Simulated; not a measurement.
# K: a two-dimensional strain map

Aim: for K, map the energy over biaxial and axial strain.

Method: DFT LDA, scalar-relativistic, plane waves, PAW.

## Step 1: The starting structure

The structure is cubic, space group Im-3m (No. 229). Conventional cell: a = 5.236 Å, b = 5.236 Å, c = 5.236 Å, α = 90.00°, β = 90.00°, γ = 90.00°.

Coordinates:

```
K
1.0
    -2.61800    2.61800    2.61800
     2.61800   -2.61800    2.61800
     2.61800    2.61800   -2.61800
K
1
Direct
  0.00000 0.00000 0.00000
```

The cell is taken as given, not relaxed at this level.

## Step 2: The reference cell

The reference gives a free energy of -1496.2445 eV, pressure -0.40 GPa, largest force 0.000 eV/Å and gap on the mesh none (metal). It was computed beforehand with the settings of the runs below.

## Step 3: Setting up a two-dimensional strain map

The cell is strained by p along both x and y and by q along z, with fractional coordinates fixed.

## Step 4: At p = -0.080, q = -0.080

input.yaml reads:

```yaml
crystal:
  lattice:
    - [-2.40856, 2.40856, 2.40856]
    - [2.40856, -2.40856, 2.40856]
    - [2.40856, 2.40856, -2.40856]
  atoms:
    - { symbol: K, position: [0.0, 0.0, 0.0] }
basis:
  ecutwfc: 420
kpoints:
  mp_grid: { grid: [14, 14, 14] }
hamiltonian:
  xc: lda
scf:
  occupations: { method: gaussian, width: 0.15 }
output:
  forces: true
  stress: true
  eigenvalues: true
```

Launch:

```
$ dft run input.yaml --threads 1 --pin off --max-ram 1228MiB --backend cpu --events-out ev --progress --plain --runs-dir out
```

Log (excerpt; [...] marks lines left out):

```text
Warning: RAYON_NUM_THREADS=1 ignored (pool sized by the plan → 1); use --threads N
[...]
Pseudopotentials: kind: paw
Pseudopotential: K, paw, valence charge 9, recommended cutoff 420 eV (normal), K.paw
Functional definition: SPW92
[...]
Crystal: 1 atoms, lattice volume = 55.890 Å³
Basis set: ecut = 420 eV, 1061 PW (Γ)
Bands: 9, of which v1, the nominal top of the filled ones, is band 5 counted from 1 (4 counted from 0)
Symmetry: 48 space group operations
Space group: Im-3m (ITA 229), of the structure as read, at distance tolerance 3.8e-5 Å
k-points: 104 of 2744
[...]
SCF iter   1: F=—  HF=-1496.237339 eV  |F-HF|=—  |Δ(HF+E_count)|=         —  Δρ=3.78e-3  dr2=2.86e-3  ethr=1.77e-3  ⟨swp⟩=5.0  Hψ=6748  notcnv=0
[...]
SCF iter   6: F=-1496.236421 eV  HF=-1496.236421 eV  |F-HF|=3.40e-9  |Δ(HF+E_count)|=   1.21e-9  Δρ=3.27e-6  dr2=2.87e-9  ethr=1.11e-9  ⟨swp⟩=5.1  Hψ=4746  notcnv=0
[...]
SCF converged after 6 iterations
Free energy (F): -1496.236421 eV
[...]
E sigma→0 (E₀):  -1496.232349 eV
Entropy (-TS):   -0.008145 eV (-8.145 meV/atom)
Fermi energy:    2.830318 eV
[...]
--- Forces (eV/Å), atoms counted from 1 ---
  atom   1  K      0.00000000    -0.00000000     0.00000000
[...]
--- Stress (GPa, compression-positive) ---
        0.804578      -0.000000      -0.000000
        0.000000       0.804578      -0.000000
        0.000000      -0.000000       0.804578
  P = ⅓ Tr σ = 0.8046 GPa (8.046 kbar)
--- Band table (eV; the first three rows and the last of 104) ---
  k-point 0: bands = ["-28.9115", "-12.5160", "-12.5160", "-12.5160", "0.2500", "7.2152", "7.2152", "7.2152", "8.3362"]
[...]
```

It took 1.4 s on 1 thread of an x86-64 CPU, shared host; peak memory 0.42 GiB.

## Step 5: Point p = -0.080, q = 0.000

input.yaml: that of step 4 with these lines changed.

```diff
@@ -2,5 +2,5 @@
   lattice:
-    - [-2.40856, 2.40856, 2.40856]
-    - [2.40856, -2.40856, 2.40856]
-    - [2.40856, 2.40856, -2.40856]
+    - [-2.40856, 2.40856, 2.618]
+    - [2.40856, -2.40856, 2.618]
+    - [2.40856, 2.40856, -2.618]
   atoms:
```

Launch:

```
$ dft run input.yaml --threads 1 --pin off --max-ram 1228MiB --backend cpu --events-out ev --progress --plain --runs-dir out
```

Log (excerpt; [...] marks lines left out):

```text
[...]
SCF converged after 6 iterations
Free energy (F): -1496.251660 eV
[...]
E sigma→0 (E₀):  -1496.247444 eV
Entropy (-TS):   -0.008430 eV (-8.430 meV/atom)
Fermi energy:    2.405961 eV
[...]
--- Forces (eV/Å), atoms counted from 1 ---
  atom   1  K      0.00000000     0.00000000     0.00000000
[...]
--- Stress (GPa, compression-positive) ---
        0.286739       0.000000      -0.000000
        0.000000       0.286739      -0.000000
        0.000000      -0.000000       0.253644
  P = ⅓ Tr σ = 0.2757 GPa (2.757 kbar)
--- Band table (eV; the first three rows and the last of 244) ---
  k-point 0: bands = ["-29.3624", "-12.9830", "-12.9830", "-12.9818", "-0.0440", "6.6110", "6.6110", "7.0348", "7.4857"]
[...]
```

Wall time 3.3 s (1 thread of an x86-64 CPU, shared host); peak memory 0.48 GiB.

## Step 6: p = -0.080, q = 0.080

input.yaml: that of step 5 with these lines changed.

```diff
@@ -2,5 +2,5 @@
   lattice:
-    - [-2.40856, 2.40856, 2.618]
-    - [2.40856, -2.40856, 2.618]
-    - [2.40856, 2.40856, -2.618]
+    - [-2.40856, 2.40856, 2.82744]
+    - [2.40856, -2.40856, 2.82744]
+    - [2.40856, 2.40856, -2.82744]
   atoms:
```

Launch:

```
$ dft run input.yaml --threads 1 --pin off --max-ram 1228MiB --backend cpu --events-out ev --progress --plain --runs-dir out
```

Log (excerpt; [...] marks lines left out):

```text
[...]
SCF converged after 6 iterations
Free energy (F): -1496.253999 eV
[...]
E sigma→0 (E₀):  -1496.249890 eV
Entropy (-TS):   -0.008219 eV (-8.219 meV/atom)
Fermi energy:    2.047659 eV
[...]
--- Forces (eV/Å), atoms counted from 1 ---
  atom   1  K      0.00000000    -0.00000000    -0.00000000
[...]
--- Stress (GPa, compression-positive) ---
       -0.091725      -0.000000      -0.000000
       -0.000000      -0.091725       0.000000
       -0.000000      -0.000000      -0.079969
  P = ⅓ Tr σ = -0.0878 GPa (-0.878 kbar)
--- Band table (eV; the first three rows and the last of 244) ---
  k-point 0: bands = ["-29.7557", "-13.3872", "-13.3872", "-13.3857", "-0.2863", "6.1443", "6.1443", "6.7697", "6.8705"]
[...]
```

Run time: 4 s. Hardware: 1 thread of an x86-64 CPU, shared host; peak memory 0.51 GiB.

## Step 7: Point p = 0.000, q = -0.080

input.yaml: that of step 6 with these lines changed.

```diff
@@ -2,5 +2,5 @@
   lattice:
-    - [-2.40856, 2.40856, 2.82744]
-    - [2.40856, -2.40856, 2.82744]
-    - [2.40856, 2.40856, -2.82744]
+    - [-2.618, 2.618, 2.40856]
+    - [2.618, -2.618, 2.40856]
+    - [2.618, 2.618, -2.40856]
   atoms:
```

Launch:

```
$ dft run input.yaml --threads 1 --pin off --max-ram 1228MiB --backend cpu --events-out ev --progress --plain --runs-dir out
```

Log (excerpt; [...] marks lines left out):

```text
Warning: RAYON_NUM_THREADS=1 ignored (pool sized by the plan → 1); use --threads N
[...]
[... 3 set-up lines as earlier in the session ...]
[...]
Crystal: 1 atoms, lattice volume = 66.032 Å³
Basis set: ecut = 420 eV, 1313 PW (Γ)
Bands: 9, of which v1, the nominal top of the filled ones, is band 5 counted from 1 (4 counted from 0)
Symmetry: 16 space group operations
Space group: I4/mmm (ITA 139), of the structure as read, at distance tolerance 4.0e-5 Å
k-points: 244 of 2744
[...]
SCF iter   1: F=—  HF=-1496.254060 eV  |F-HF|=—  |Δ(HF+E_count)|=         —  Δρ=3.42e-3  dr2=2.79e-3  ethr=1.77e-3  ⟨swp⟩=5.1  Hψ=15924  notcnv=0
[...]
SCF iter   6: F=-1496.253262 eV  HF=-1496.253262 eV  |F-HF|=5.87e-9  |Δ(HF+E_count)|=   2.25e-7  Δρ=1.13e-5  dr2=6.55e-8  ethr=1.11e-9  ⟨swp⟩=3.1  Hψ=9013  notcnv=0
the search or the solves at the SCF's close seem to have found levels that the self-consistency loop had missed (the run counts 1). By its estimate they hold under 1e-12 electrons; where the run keeps them, the occupations were computed again with them
[...]
SCF converged after 6 iterations
Free energy (F): -1496.253262 eV
[...]
E sigma→0 (E₀):  -1496.249093 eV
Entropy (-TS):   -0.008338 eV (-8.338 meV/atom)
Fermi energy:    2.020394 eV
[...]
--- Forces (eV/Å), atoms counted from 1 ---
  atom   1  K      0.00000000     0.00000000    -0.00000000
[...]
--- Stress (GPa, compression-positive) ---
       -0.150521       0.000000       0.000000
        0.000000      -0.150521       0.000000
        0.000000       0.000000      -0.047768
  P = ⅓ Tr σ = -0.1163 GPa (-1.163 kbar)
--- Band table (eV; the first three rows and the last of 244) ---
  k-point 0: bands = ["-29.7893", "-13.4207", "-13.4205", "-13.4205", "-0.3050", "5.9926", "6.4442", "6.4442", "6.9657"]
[...]
```

It took 6.2 s on 1 thread of an x86-64 CPU, shared host; peak memory 0.51 GiB.

## Step 8: Point p = 0.000, q = 0.080

input.yaml: that of step 7 with these lines changed.

```diff
@@ -2,5 +2,5 @@
   lattice:
-    - [-2.618, 2.618, 2.40856]
-    - [2.618, -2.618, 2.40856]
-    - [2.618, 2.618, -2.40856]
+    - [-2.618, 2.618, 2.82744]
+    - [2.618, -2.618, 2.82744]
+    - [2.618, 2.618, -2.82744]
   atoms:
```

Launch:

```
$ dft run input.yaml --threads 1 --pin off --max-ram 1228MiB --backend cpu --events-out ev --progress --plain --runs-dir out
```

Log (excerpt; [...] marks lines left out):

```text
[...]
SCF converged after 6 iterations
Free energy (F): -1496.226222 eV
[...]
E sigma→0 (E₀):  -1496.221656 eV
Entropy (-TS):   -0.009133 eV (-9.133 meV/atom)
Fermi energy:    1.364794 eV
[...]
--- Forces (eV/Å), atoms counted from 1 ---
  atom   1  K     -0.00000000     0.00000000     0.00000000
[...]
--- Stress (GPa, compression-positive) ---
       -0.583417       0.000000       0.000000
        0.000000      -0.583417       0.000000
        0.000000       0.000000      -0.594359
  P = ⅓ Tr σ = -0.5871 GPa (-5.871 kbar)
--- Band table (eV; the first three rows and the last of 244) ---
  k-point 0: bands = ["-30.5437", "-14.1878", "-14.1878", "-14.1876", "-0.7275", "5.3724", "5.3724", "5.7087", "6.1229"]
[...]
```

Wall time 5.4 s (1 thread of an x86-64 CPU, shared host); peak memory 0.53 GiB.

## Step 9: p = 0.080, q = -0.080

input.yaml: that of step 8 with these lines changed.

```diff
@@ -2,5 +2,5 @@
   lattice:
-    - [-2.618, 2.618, 2.82744]
-    - [2.618, -2.618, 2.82744]
-    - [2.618, 2.618, -2.82744]
+    - [-2.82744, 2.82744, 2.40856]
+    - [2.82744, -2.82744, 2.40856]
+    - [2.82744, 2.82744, -2.40856]
   atoms:
```

Launch:

```
$ dft run input.yaml --threads 1 --pin off --max-ram 1228MiB --backend cpu --events-out ev --progress --plain --runs-dir out
```

Log (excerpt; [...] marks lines left out):

```text
Warning: RAYON_NUM_THREADS=1 ignored (pool sized by the plan → 1); use --threads N
[...]
[... 3 set-up lines as earlier in the session ...]
[...]
Crystal: 1 atoms, lattice volume = 77.020 Å³
Basis set: ecut = 420 eV, 1497 PW (Γ)
Bands: 9, of which v1, the nominal top of the filled ones, is band 5 counted from 1 (4 counted from 0)
[... 1 set-up line as earlier in the session ...]
Space group: I4/mmm (ITA 139), of the structure as read, at distance tolerance 4.3e-5 Å
k-points: 244 of 2744
[...]
SCF iter   1: F=—  HF=-1496.225287 eV  |F-HF|=—  |Δ(HF+E_count)|=         —  Δρ=3.09e-3  dr2=2.61e-3  ethr=1.77e-3  ⟨swp⟩=5.2  Hψ=16011  notcnv=0
[...]
SCF iter   6: F=-1496.224627 eV  HF=-1496.224627 eV  |F-HF|=1.99e-8  |Δ(HF+E_count)|=   9.11e-7  Δρ=1.09e-5  dr2=6.81e-8  ethr=1.11e-9  ⟨swp⟩=3.9  Hψ=10215  notcnv=0
[...]
SCF converged after 6 iterations
Free energy (F): -1496.224627 eV
[...]
E sigma→0 (E₀):  -1496.220183 eV
Entropy (-TS):   -0.008888 eV (-8.888 meV/atom)
Fermi energy:    1.391025 eV
[...]
--- Forces (eV/Å), atoms counted from 1 ---
  atom   1  K     -0.00000000     0.00000000     0.00000000
[...]
--- Stress (GPa, compression-positive) ---
       -0.621081       0.000000       0.000000
        0.000000      -0.621081       0.000000
       -0.000000      -0.000000      -0.431639
  P = ⅓ Tr σ = -0.5579 GPa (-5.579 kbar)
--- Band table (eV; the first three rows and the last of 244) ---
  k-point 0: bands = ["-30.5171", "-14.1610", "-14.1610", "-14.1599", "-0.7122", "5.0183", "5.8425", "5.8425", "5.8524"]
[...]
```

Run time: 4.5 s. Hardware: 1 thread of an x86-64 CPU, shared host; peak memory 0.55 GiB.

## Step 10: Point p = 0.080, q = 0.000

input.yaml: that of step 9 with these lines changed.

```diff
@@ -2,5 +2,5 @@
   lattice:
-    - [-2.82744, 2.82744, 2.40856]
-    - [2.82744, -2.82744, 2.40856]
-    - [2.82744, 2.82744, -2.40856]
+    - [-2.82744, 2.82744, 2.618]
+    - [2.82744, -2.82744, 2.618]
+    - [2.82744, 2.82744, -2.618]
   atoms:
```

Launch:

```
$ dft run input.yaml --threads 1 --pin off --max-ram 1228MiB --backend cpu --events-out ev --progress --plain --runs-dir out
```

Log (excerpt; [...] marks lines left out):

```text
[...]
SCF converged after 6 iterations
Free energy (F): -1496.200544 eV
[...]
E sigma→0 (E₀):  -1496.195919 eV
Entropy (-TS):   -0.009249 eV (-9.249 meV/atom)
Fermi energy:    1.092837 eV
[...]
--- Forces (eV/Å), atoms counted from 1 ---
  atom   1  K     -0.00000000    -0.00000000     0.00000000
[...]
--- Stress (GPa, compression-positive) ---
       -0.726265      -0.000000       0.000000
       -0.000000      -0.726265      -0.000000
        0.000000       0.000000      -0.684847
  P = ⅓ Tr σ = -0.7125 GPa (-7.125 kbar)
--- Band table (eV; the first three rows and the last of 244) ---
  k-point 0: bands = ["-30.8779", "-14.5253", "-14.5253", "-14.5251", "-0.8979", "4.8910", "5.2484", "5.2484", "5.7211"]
[...]
```

Wall time 5.4 s (1 thread of an x86-64 CPU, shared host); peak memory 0.55 GiB.

(Part 1 of 2 ends here.)
